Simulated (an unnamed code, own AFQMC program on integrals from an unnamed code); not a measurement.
# TiB (doublet): quantum Monte Carlo beside coupled cluster at distance Ti1–B2 = 2.158 Å, def2-SVP, part 2 of 2

unnamed code, Gaussian basis, and an in-house AFQMC program on its integrals; all values are calculated; def2-SVP, frozen cores. Earlier steps stand in the parts before.

### 8 CCSD(T) on ROHF

Input file in.yaml:

```yaml
crystal:
  periodic: [false, false, false]
  atoms:
    - {symbol: Ti, position_ang: [0.000000, 0.000000, 0.000000]}
    - {symbol: B, position_ang: [0.000000, 0.000000, 2.157871]}
basis:
  gaussian: {orbitals: def2-SVP}
magnetization: {spin_polarized: false, initial_magnetization: 1}
correlation: {method: ccsd_t, electrons: outside_noble_gas, hamiltonian_folder: ham}
```

Launch:

```
$ dft run in.yaml --threads 1 --pin off --events-out ev --progress --plain --max-ram 1382MiB
```

The log of the run:

```text
Functional definition: HF
  name "HF"
  cite "Fock, Z. Phys. 61, 126 (1930) doi:10.1007/BF01340294"
  parent pbe
  exchange = exact_x
  correlation = 0
494 factors; integrals over basis functions are off by at most 1.3e-3 eV
mean field evaluation 1: about -23736.9859 eV, gradient 3.7e1 eV
mean field evaluation 2: about -23737.0304 eV, gradient 3.8e1 eV
mean field evaluation 4: about -23744.4717 eV, gradient 2.0e1 eV
mean field evaluation 8: about -23746.7754 eV, gradient 1.1e0 eV
mean field evaluation 16: about -23746.7911 eV, gradient 2.0e-2 eV
mean field evaluation 32: about -23746.8002 eV, gradient 7.3e-1 eV
mean field evaluation 64: about -23747.3961 eV, gradient 8.1e-1 eV
mean field evaluation 96: about -23746.8902 eV, gradient 1.5e0 eV
mean field evaluation 128: about -23746.9499 eV, gradient 7.9e-1 eV
mean field evaluation 160: about -23746.9632 eV, gradient 5.2e-2 eV
mean field evaluation 192: about -23746.9341 eV, gradient 2.3e-2 eV
mean field evaluation 224: about -23746.9568 eV, gradient 4.4e-3 eV
mean field evaluation 256: about -23746.9420 eV, gradient 1.0e0 eV
mean field evaluation 288: about -23746.2763 eV, gradient 2.2e-3 eV
mean field evaluation 320: about -23746.9326 eV, gradient 5.4e-1 eV
mean field evaluation 352: about -23746.9378 eV, gradient 7.6e-2 eV
mean field evaluation 384: about -23746.8430 eV, gradient 2.5e0 eV
mean field evaluation 416: about -23747.0423 eV, gradient 7.7e0 eV
mean field evaluation 448: about -23747.4582 eV, gradient 1.5e-1 eV
mean field evaluation 480: about -23744.4161 eV, gradient 5.7e0 eV
mean field evaluation 512: about -23746.9660 eV, gradient 9.4e-2 eV
mean field evaluation 544: about -23746.7443 eV, gradient 2.1e-1 eV
mean field evaluation 576: about -23744.3904 eV, gradient 1.3e1 eV
mean field evaluation 608: about -23745.9923 eV, gradient 1.0e1 eV
mean field evaluation 640: about -23746.4677 eV, gradient 1.0e0 eV
mean field evaluation 672: about -23747.4209 eV, gradient 5.6e-1 eV
mean field evaluation 704: about -23747.4612 eV, gradient 6.1e-2 eV
mean field evaluation 736: about -23747.4554 eV, gradient 1.3e-1 eV
mean field evaluation 768: about -23745.8647 eV, gradient 1.3e0 eV
mean field evaluation 800: about -23746.2563 eV, gradient 2.9e-2 eV
mean field evaluation 832: about -23746.9400 eV, gradient 2.2e-1 eV
mean field evaluation 864: about -23746.4813 eV, gradient 6.2e-2 eV
mean field evaluation 896: about -23743.8162 eV, gradient 2.8e0 eV
mean field evaluation 928: about -23745.4475 eV, gradient 5.3e-1 eV
mean field evaluation 960: about -23742.5774 eV, gradient 1.2e0 eV
mean field evaluation 992: about -23746.1299 eV, gradient 2.2e-1 eV
mean field evaluation 1024: about -23741.9401 eV, gradient 8.4e0 eV
mean field evaluation 1056: about -23744.8653 eV, gradient 6.9e-1 eV
mean field evaluation 1088: about -23744.3904 eV, gradient 1.3e1 eV
mean field evaluation 1120: about -23747.3952 eV, gradient 2.2e0 eV
mean field evaluation 1152: about -23746.2495 eV, gradient 7.9e-1 eV
mean field evaluation 1184: about -23746.0307 eV, gradient 1.2e0 eV
mean field evaluation 1216: about -23746.4133 eV, gradient 4.6e0 eV
mean field evaluation 1248: about -23745.9482 eV, gradient 1.5e0 eV
mean field evaluation 1280: about -23746.4428 eV, gradient 2.8e-1 eV
mean field evaluation 1312: about -23746.4313 eV, gradient 2.7e0 eV
mean field evaluation 1344: about -23746.4050 eV, gradient 4.1e0 eV
mean field evaluation 1376: about -23746.3053 eV, gradient 4.2e0 eV
mean field evaluation 1408: about -23746.4379 eV, gradient 2.1e0 eV
mean field evaluation 1440: about -23746.2304 eV, gradient 2.8e0 eV
mean field evaluation 1472: about -23746.3938 eV, gradient 3.3e-3 eV
mean field evaluation 1504: about -23746.4816 eV, gradient 8.6e-3 eV
mean field evaluation 1536: about -23746.9410 eV, gradient 1.4e-3 eV
mean field evaluation 1568: about -23746.9410 eV, gradient 2.4e-3 eV
mean field evaluation 1600: about -23746.5287 eV, gradient 8.6e-1 eV
mean field evaluation 1632: about -23745.1413 eV, gradient 6.5e-1 eV
mean field evaluation 1664: about -23745.0223 eV, gradient 7.1e-1 eV
mean field evaluation 1696: about -23744.9252 eV, gradient 6.2e-2 eV
mean field evaluation 1728: about -23744.9894 eV, gradient 6.9e-2 eV
mean field evaluation 1760: about -23746.4816 eV, gradient 4.0e-4 eV
mean field evaluation 1792: about -23744.9550 eV, gradient 5.3e0 eV
mean field evaluation 1824: about -23743.4483 eV, gradient 6.2e0 eV
mean field evaluation 1856: about -23746.5137 eV, gradient 9.5e-1 eV
mean field evaluation 1888: about -23746.9340 eV, gradient 4.6e-2 eV
mean field evaluation 1920: about -23745.2195 eV, gradient 5.2e0 eV
mean field evaluation 1952: about -23745.6651 eV, gradient 4.2e-1 eV
mean field evaluation 1984: about -23745.6701 eV, gradient 5.4e-1 eV
mean field evaluation 2016: about -23745.6867 eV, gradient 4.0e-1 eV
mean field evaluation 2048: about -23746.9403 eV, gradient 8.8e-2 eV
mean field evaluation 2080: about -23746.5175 eV, gradient 5.1e-1 eV
mean field evaluation 2112: about -23746.4091 eV, gradient 4.5e0 eV
mean field evaluation 2144: about -23746.4194 eV, gradient 1.6e0 eV
mean field evaluation 2176: about -23746.5951 eV, gradient 4.3e-4 eV
mean field evaluation 2208: about -23746.6216 eV, gradient 4.8e-1 eV
mean field evaluation 2240: about -23746.6731 eV, gradient 2.8e-1 eV
mean field evaluation 2272: about -23746.6205 eV, gradient 5.9e-1 eV
mean field evaluation 2304: about -23745.9487 eV, gradient 1.2e-1 eV
mean field evaluation 2336: about -23746.1992 eV, gradient 5.3e-1 eV
mean field evaluation 2368: about -23745.9492 eV, gradient 4.9e-2 eV
mean field evaluation 2400: about -23744.5132 eV, gradient 7.9e-1 eV
mean field evaluation 2432: about -23744.4479 eV, gradient 2.1e0 eV
mean field evaluation 2464: about -23744.2373 eV, gradient 4.2e-1 eV
mean field evaluation 2496: about -23744.3991 eV, gradient 9.1e-1 eV
mean field evaluation 2528: about -23744.4510 eV, gradient 5.2e-1 eV
mean field evaluation 2560: about -23744.6008 eV, gradient 2.7e0 eV
mean field evaluation 2592: about -23744.7858 eV, gradient 2.3e-1 eV
mean field evaluation 2624: about -23744.7884 eV, gradient 1.3e-1 eV
mean field evaluation 2656: about -23744.2425 eV, gradient 3.6e0 eV
mean field evaluation 2688: about -23744.4479 eV, gradient 8.8e-1 eV
mean field evaluation 2720: about -23743.8997 eV, gradient 4.7e0 eV
mean field evaluation 2752: about -23744.7682 eV, gradient 3.2e0 eV
mean field evaluation 2784: about -23742.3310 eV, gradient 1.9e1 eV
mean field evaluation 2816: about -23747.4613 eV, gradient 7.3e-4 eV
mean field evaluation 2848: about -23746.8777 eV, gradient 6.7e-1 eV
mean field evaluation 2880: about -23746.3937 eV, gradient 4.0e-2 eV
mean field evaluation 2912: about -23746.5721 eV, gradient 3.7e0 eV
mean field evaluation 2944: about -23746.3177 eV, gradient 4.1e0 eV
mean field evaluation 2976: about -23746.4602 eV, gradient 7.0e-1 eV
mean field evaluation 3008: about -23745.7431 eV, gradient 3.7e0 eV
mean field evaluation 3040: about -23746.4011 eV, gradient 4.5e-1 eV
mean field evaluation 3072: about -23746.9291 eV, gradient 2.7e-1 eV
mean field evaluation 3104: about -23745.3115 eV, gradient 6.9e-1 eV
mean field evaluation 3136: about -23745.4091 eV, gradient 1.9e0 eV
mean field evaluation 3168: about -23743.8123 eV, gradient 8.1e0 eV
mean field evaluation 3200: about -23742.6576 eV, gradient 2.0e1 eV
mean field evaluation 3232: about -23744.7067 eV, gradient 1.2e1 eV
mean field evaluation 3264: about -23742.1627 eV, gradient 2.9e1 eV
mean field evaluation 3296: about -23744.6341 eV, gradient 1.4e1 eV
mean field evaluation 3328: about -23746.7322 eV, gradient 2.9e-4 eV
mean field evaluation 3360: about -23746.2736 eV, gradient 2.5e-4 eV
mean field -23747.46128027 eV, -872.7031054425 hartree, gradient 1.3e-6 eV, S^2 0.750000; 54 other end points of the search recorded, 0 dependent functions left out
mean field evaluation 3392: about -23744.6224 eV, gradient 1.3e1 eV
mean field evaluation 3424: about -23750.3809 eV, gradient 1.5e-1 eV
mean field evaluation 3456: about -23746.5508 eV, gradient 1.2e0 eV
mean field evaluation 3488: about -23750.3854 eV, gradient 1.5e-1 eV
mean field evaluation 3520: about -23720.1515 eV, gradient 9.5e1 eV
mean field evaluation 3552: about -23749.7571 eV, gradient 7.3e-1 eV
mean field evaluation 3584: about -23747.9053 eV, gradient 2.3e-2 eV
mean field evaluation 3616: about -23746.8622 eV, gradient 2.0e0 eV
mean field evaluation 3648: about -23745.0025 eV, gradient 1.8e0 eV
mean field evaluation 3680: about -23749.2433 eV, gradient 1.5e-1 eV
mean field evaluation 3712: about -23746.5853 eV, gradient 1.3e-1 eV
mean field evaluation 3744: about -23746.8471 eV, gradient 1.7e0 eV
mean field evaluation 3776: about -23748.9916 eV, gradient 3.4e0 eV
mean field evaluation 3808: about -23749.2093 eV, gradient 5.3e-2 eV
mean field evaluation 3840: about -23749.2082 eV, gradient 1.1e-1 eV
mean field evaluation 3872: about -23750.3854 eV, gradient 5.3e-2 eV
mean field evaluation 3904: about -23750.3733 eV, gradient 1.4e0 eV
mean field evaluation 3936: about -23750.3855 eV, gradient 5.8e-2 eV
mean field evaluation 3968: about -23750.3841 eV, gradient 3.5e-1 eV
mean field evaluation 4000: about -23750.3851 eV, gradient 2.0e-2 eV
mean field evaluation 4032: about -23746.5902 eV, gradient 1.2e1 eV
mean field evaluation 4064: about -23748.2333 eV, gradient 1.9e0 eV
mean field evaluation 4096: about -23748.8121 eV, gradient 4.4e-2 eV
mean field evaluation 4128: about -23749.8922 eV, gradient 7.2e-1 eV
mean field evaluation 4160: about -23749.8322 eV, gradient 6.0e-1 eV
mean field evaluation 4192: about -23746.4488 eV, gradient 3.3e0 eV
mean field evaluation 4224: about -23746.9325 eV, gradient 1.6e0 eV
mean field evaluation 4256: about -23746.9410 eV, gradient 2.0e-6 eV
mean field evaluation 4288: about -23746.8077 eV, gradient 9.6e-3 eV
mean field evaluation 4320: about -23746.9410 eV, gradient 1.6e-6 eV
determinant -23747.46128027 eV, -872.7031054425 hartree, with singles and doubles -23751.77068011 eV, -872.8614729657 hartree
determinant -23746.96653361 eV, -872.6849238381 hartree, with singles and doubles -23751.83423186 eV, -872.8638084493 hartree
determinant -23746.94857289 eV, -872.6842637939 hartree, with singles and doubles -23751.75790330 eV, -872.8610034266 hartree
determinant -23746.94103682 eV, -872.6839868483 hartree, with singles and doubles -23752.44155719 eV, -872.8861272434 hartree
determinant -23746.93877518 eV, -872.6839037347 hartree, with singles and doubles -23752.01334064 eV, -872.8703905757 hartree
determinant -23746.93409077 eV, -872.6837315859 hartree, with singles and doubles -23752.00564849 eV, -872.8701078945 hartree
determinant -23746.80769957 eV, -872.6790867950 hartree, with singles and doubles -23752.44837756 eV, -872.8863778877 hartree
determinant -23746.79114226 eV, -872.6784783250 hartree, with singles and doubles -23752.44136135 eV, -872.8861200464 hartree
determinant -23746.75798221 eV, -872.6772597155 hartree, with singles and doubles -23751.75619922 eV, -872.8609408028 hartree
determinant -23746.73224790 eV, -872.6763139971 hartree, with singles and doubles -23751.82701112 eV, -872.8635430919 hartree
determinant -23746.66107563 eV, -872.6736984643 hartree, with singles and doubles -23752.02881843 eV, -872.8709593739 hartree
determinant -23746.63992986 eV, -872.6729213719 hartree, with singles and doubles -23752.16477792 eV, -872.8759557932 hartree
determinant -23746.59510552 eV, -872.6712741075 hartree, with singles and doubles -23752.18158317 eV, -872.8765733746 hartree
determinant -23746.48162453 eV, -872.6671037580 hartree, with singles and doubles -23750.20682060 eV, -872.8040021886 hartree
determinant -23746.46425808 eV, -872.6664655529 hartree, with singles and doubles -23751.56443083 eV, -872.8538934445 hartree
determinant -23746.39375359 eV, -872.6638745607 hartree, with singles and doubles -23750.89250497 eV, -872.8292006246 hartree
determinant -23746.27626506 eV, -872.6595569369 hartree, with singles and doubles -23750.89433611 eV, -872.8292679178 hartree
determinant -23746.27360926 eV, -872.6594593378 hartree, with singles and doubles -23750.88140413 eV, -872.8287926762 hartree
determinant -23746.25628427 eV, -872.6588226563 hartree, with singles and doubles -23751.84082477 eV, -872.8640507343 hartree
determinant -23746.12516410 eV, -872.6540040788 hartree, with singles and doubles -23751.03426955 eV, -872.8344103768 hartree
determinant -23746.08863859 eV, -872.6526617913 hartree, with singles and doubles -23750.02117373 eV, -872.7971797919 hartree
determinant -23745.94928596 eV, -872.6475406766 hartree, with singles and doubles -23750.30160402 eV, -872.8074854152 hartree
determinant -23745.45862525 eV, -872.6295092279 hartree, with singles and doubles -23749.42283588 eV, -872.7751912817 hartree
determinant -23745.17618773 eV, -872.6191298405 hartree, with singles and doubles -23749.97837258 eV, -872.7956068786 hartree
determinant -23744.99117286 eV, -872.6123306696 hartree, with singles and doubles -23751.20562172 eV, -872.8407074528 hartree
determinant -23744.98979705 eV, -872.6122801095 hartree, with singles and doubles -23749.56166331 eV, -872.7802930954 hartree
determinant -23744.92521445 eV, -872.6099067426 hartree, with singles and doubles -23749.10763328 eV, -872.7636077997 hartree
determinant -23744.87060586 eV, -872.6078999141 hartree, with singles and doubles -23749.43087322 eV, -872.7754866486 hartree
determinant -23744.78887142 eV, -872.6048962288 hartree, with singles and doubles -23748.41438824 eV, -872.7381315146 hartree
determinant -23744.23939181 eV, -872.5847032255 hartree, with singles and doubles -23748.12527590 eV, -872.7275068319 hartree
determinant -23744.14042073 eV, -872.5810661052 hartree, with singles and doubles -23750.64277346 eV, -872.8200231608 hartree
determinant -23743.99725590 eV, -872.5758048950 hartree, with singles and doubles -23747.77866746 eV, -872.7147692065 hartree
determinant -23746.94103682 eV, -872.6839868483 hartree, with singles and doubles -23752.57456568 eV, -872.8910152156 hartree
determinant -23746.93877518 eV, -872.6839037347 hartree, with no singles and doubles
determinant -23746.93409077 eV, -872.6837315859 hartree, with singles and doubles -23752.24925817 eV, -872.8790603850 hartree
determinant -23746.80769957 eV, -872.6790867950 hartree, with singles and doubles -23752.71944383 eV, -872.8963393892 hartree
determinant -23746.79114226 eV, -872.6784783250 hartree, with no singles and doubles
determinant -23746.66107563 eV, -872.6736984643 hartree, with singles and doubles -23752.11228605 eV, -872.8740267522 hartree
determinant -23746.63992986 eV, -872.6729213719 hartree, with singles and doubles -23752.39176845 eV, -872.8842975411 hartree
determinant -23746.59510552 eV, -872.6712741075 hartree, with singles and doubles -23752.50658131 eV, -872.8885168358 hartree
unrestricted determinant -23750.38553119 eV, -872.8105696819 hartree, S^2 2.6578
10 core orbitals not correlated: weight in the atoms' cores, before any rotation towards them, 0.999 or more for the frozen orbitals, at most 0.000 for the correlated occupied ones
reference -23746.80769957 eV, -872.6790867950 hartree; 4, 3 occupied and 31, 32 virtual orbitals, 494 factors
second order -4.59020986 eV of doubles, -0.00868381 eV of singles
cycle   1  -5.91174079 eV  change    3.5e-6 eV  update   6.8e-6
cycle   2  -5.91174384 eV  change   -3.1e-6 eV  update   6.2e-6
cycle   1  -5.91173961 eV  update   5.3e-6
cycle   2  -5.91173860 eV  change    1.0e-6 eV  update   5.2e-6
cycle   3  -5.91173509 eV  change    3.5e-6 eV  update   4.9e-6
cycle   4  -5.91173193 eV  change    3.2e-6 eV  update   4.5e-6
cycle   5  -5.91173302 eV  change   -1.1e-6 eV  update   4.0e-6
cycle   6  -5.91173218 eV  change    8.4e-7 eV  update   3.9e-6
cycle   7  -5.91173238 eV  change   -2.0e-7 eV  update   3.8e-6
cycle   8  -5.91173093 eV  change    1.5e-6 eV  update   3.7e-6
cycle   9  -5.91172807 eV  change    2.9e-6 eV  update   3.5e-6
cycle  10  -5.91172483 eV  change    3.2e-6 eV  update   3.3e-6
cycle  11  -5.91172141 eV  change    3.4e-6 eV  update   3.0e-6
cycle  12  -5.91171587 eV  change    5.5e-6 eV  update   2.7e-6
cycle  13  -5.91171173 eV  change    4.1e-6 eV  update   2.2e-6
cycle  14  -5.91170775 eV  change    4.0e-6 eV  update   1.7e-6
perturbative correction -0.42917871 eV, -0.0157720266 hartree
Total energy: -23753.14858604 eV, -872.9121100744 hartree
```

It took 72 s on 1 thread of Arm Neoverse V1, shared host.

From the report: correlation -6.3409 eV; T1 0.268; largest double amplitude 0.22.

This run also writes the integrals to the folder ham.

### 9 Phaseless AFQMC, CISD trial on ROHF

It reads the integrals that the CCSD(T) run on this determinant wrote.

Launch:

```
$ afqmc ham --method phaseless --trial cisd --walkers 60 --populations 1 --least-time 40 --time-step 0.005 --steps-per-block 50 --equilibration-blocks 40 --max-blocks 300 --target-error 0.00032 --factor-cut 1e-05 --start spin_pure --seed 3708 --release-times 0.24,0.6,1.2,2,3,4.2 --release-step 0.04 --release-every 4 --taylor-order 6
```

The log of the run:

```text
orbitals 35  electrons 4 3  factors 299 of 494
reference energy -872.67908679 Eh
Error: the cluster equations did not converge
```

Hardware: 1 thread of Arm Neoverse V1, shared host.

No energy. The run doesn't count as converged.

### 10 Phaseless AFQMC, single-determinant trial on ROHF

It reads the integrals that the CCSD(T) run on this determinant wrote.

Launch:

```
$ afqmc ham --method phaseless --trial hf --walkers 120 --populations 1 --least-time 40 --time-step 0.005 --steps-per-block 20 --equilibration-blocks 160 --max-blocks 600 --target-error 0.0009600000000000001 --factor-cut 1e-05 --start spin_pure --seed 6347 --taylor-order 6
```

The log of the run:

```text
orbitals 35  electrons 4 3  factors 299 of 494
reference energy -872.67908679 Eh
energy of the start -872.679088 Eh
 block  time / (1/Eh)  mean weight  energy / Eh
     1     0.100  1.0002  -872.697196
     2     0.200  1.0009  -872.713956
     3     0.300  1.0015  -872.730857
     4     0.400  1.0017  -872.745279
     5     0.500  1.0013  -872.756671
     6     0.600  1.0009  -872.763436
     7     0.700  1.0016  -872.773109
     8     0.800  0.9999  -872.784784
     9     0.900  0.9997  -872.783501
    10     1.000  1.0004  -872.794464
    20     2.000  1.0007  -872.887441
    39     3.900  1.0013  -872.913570
    58     5.800  0.9989  -872.876971
    77     7.700  1.0009  -872.878063
    96     9.600  1.0006  -872.854274
   115    11.500  0.9993  -872.865628
   134    13.400  0.9991  -872.880501
   153    15.300  1.0015  -872.893996
   172    17.200  0.9969  -872.874065
   191    19.100  1.0011  -872.876638
   210    21.000  1.0002  -872.865366
   229    22.900  0.9995  -872.880828
   248    24.800  1.0007  -872.855423
   267    26.700  1.0012  -872.883678
   286    28.600  1.0010  -872.838472
   305    30.500  0.9972  -872.878875
   324    32.400  1.0004  -872.823790
   343    34.300  1.0015  -872.867875
   362    36.200  0.9989  -872.989442
   381    38.100  1.0003  -872.861065
   400    40.000  1.0009  -872.847660
   419    41.900  1.0001  -872.885762
   438    43.800  1.0003  -872.872100
   457    45.700  1.0013  -872.867222
   476    47.600  0.9985  -872.877178
   495    49.500  1.0005  -872.852509
   514    51.400  0.9999  -872.857885
   533    53.300  1.0005  -872.844908
   552    55.200  1.0001  -872.867683
   571    57.100  1.0004  -872.911976
   590    59.000  1.0022  -872.888695
   609    60.900  0.9995  -872.865514
   628    62.800  0.9994  -872.847936
   647    64.700  0.9994  -872.936759
   666    66.600  1.0021  -872.870750
   685    68.500  1.0014  -872.837064
   704    70.400  0.9998  -872.855238
   723    72.300  1.0022  -872.833568
   742    74.200  1.0021  -872.859481
blocks merged  error / Eh  count
     1  0.001112  600
     2  0.001462  300
     4  0.001942  150
     8  0.002502  75
    16  0.002973  37
    32  0.004018  18
    64  0.003977  9
energy -872.870918 +/- 0.004018 Eh
```

Energy -23752.0277 ± 0.1093 eV. The run doesn't count as converged. Caveats: constraint bias not in the error; error not settled; error above the target.

### 11 AFQMC on the ladder

On the UHF determinant, counted from CCSD(T) (a yardstick, not exact):

```
                                                             level  energy (eV)  from CCSD(T) (kcal/mol)  statistical error (kcal/mol)
                                                                HF  -23749.5905                   +83.86                                     
                                                               MP2  -23751.5446                   +38.79                                     
                                                              CCSD  -23752.9325                    +6.79                                     
                                                           CCSD(T)  -23753.2268                     0.00                                     
Phaseless AFQMC, single-determinant trial, step 0.005, 120 walkers  -23752.5261                   +16.16                          0.84
```

The functionals' totals stand on their own zeros and serve differences with other points: PBE -23773.631 eV; r2SCAN -23779.561 eV; PBE0 -23774.223 eV; B3LYP -23781.233 eV; B2PLYP -23772.711 eV.

### 12 Results

The summary covers parts 1 to 2.

| quantity | value |
| --- | --- |
| Phaseless AFQMC, single-determinant trial on UHF from CCSD(T) | +16.16 ± 0.84 kcal/mol |

In words: Error bars are statistical and leave out the constraint, the time step and what remains of the start.
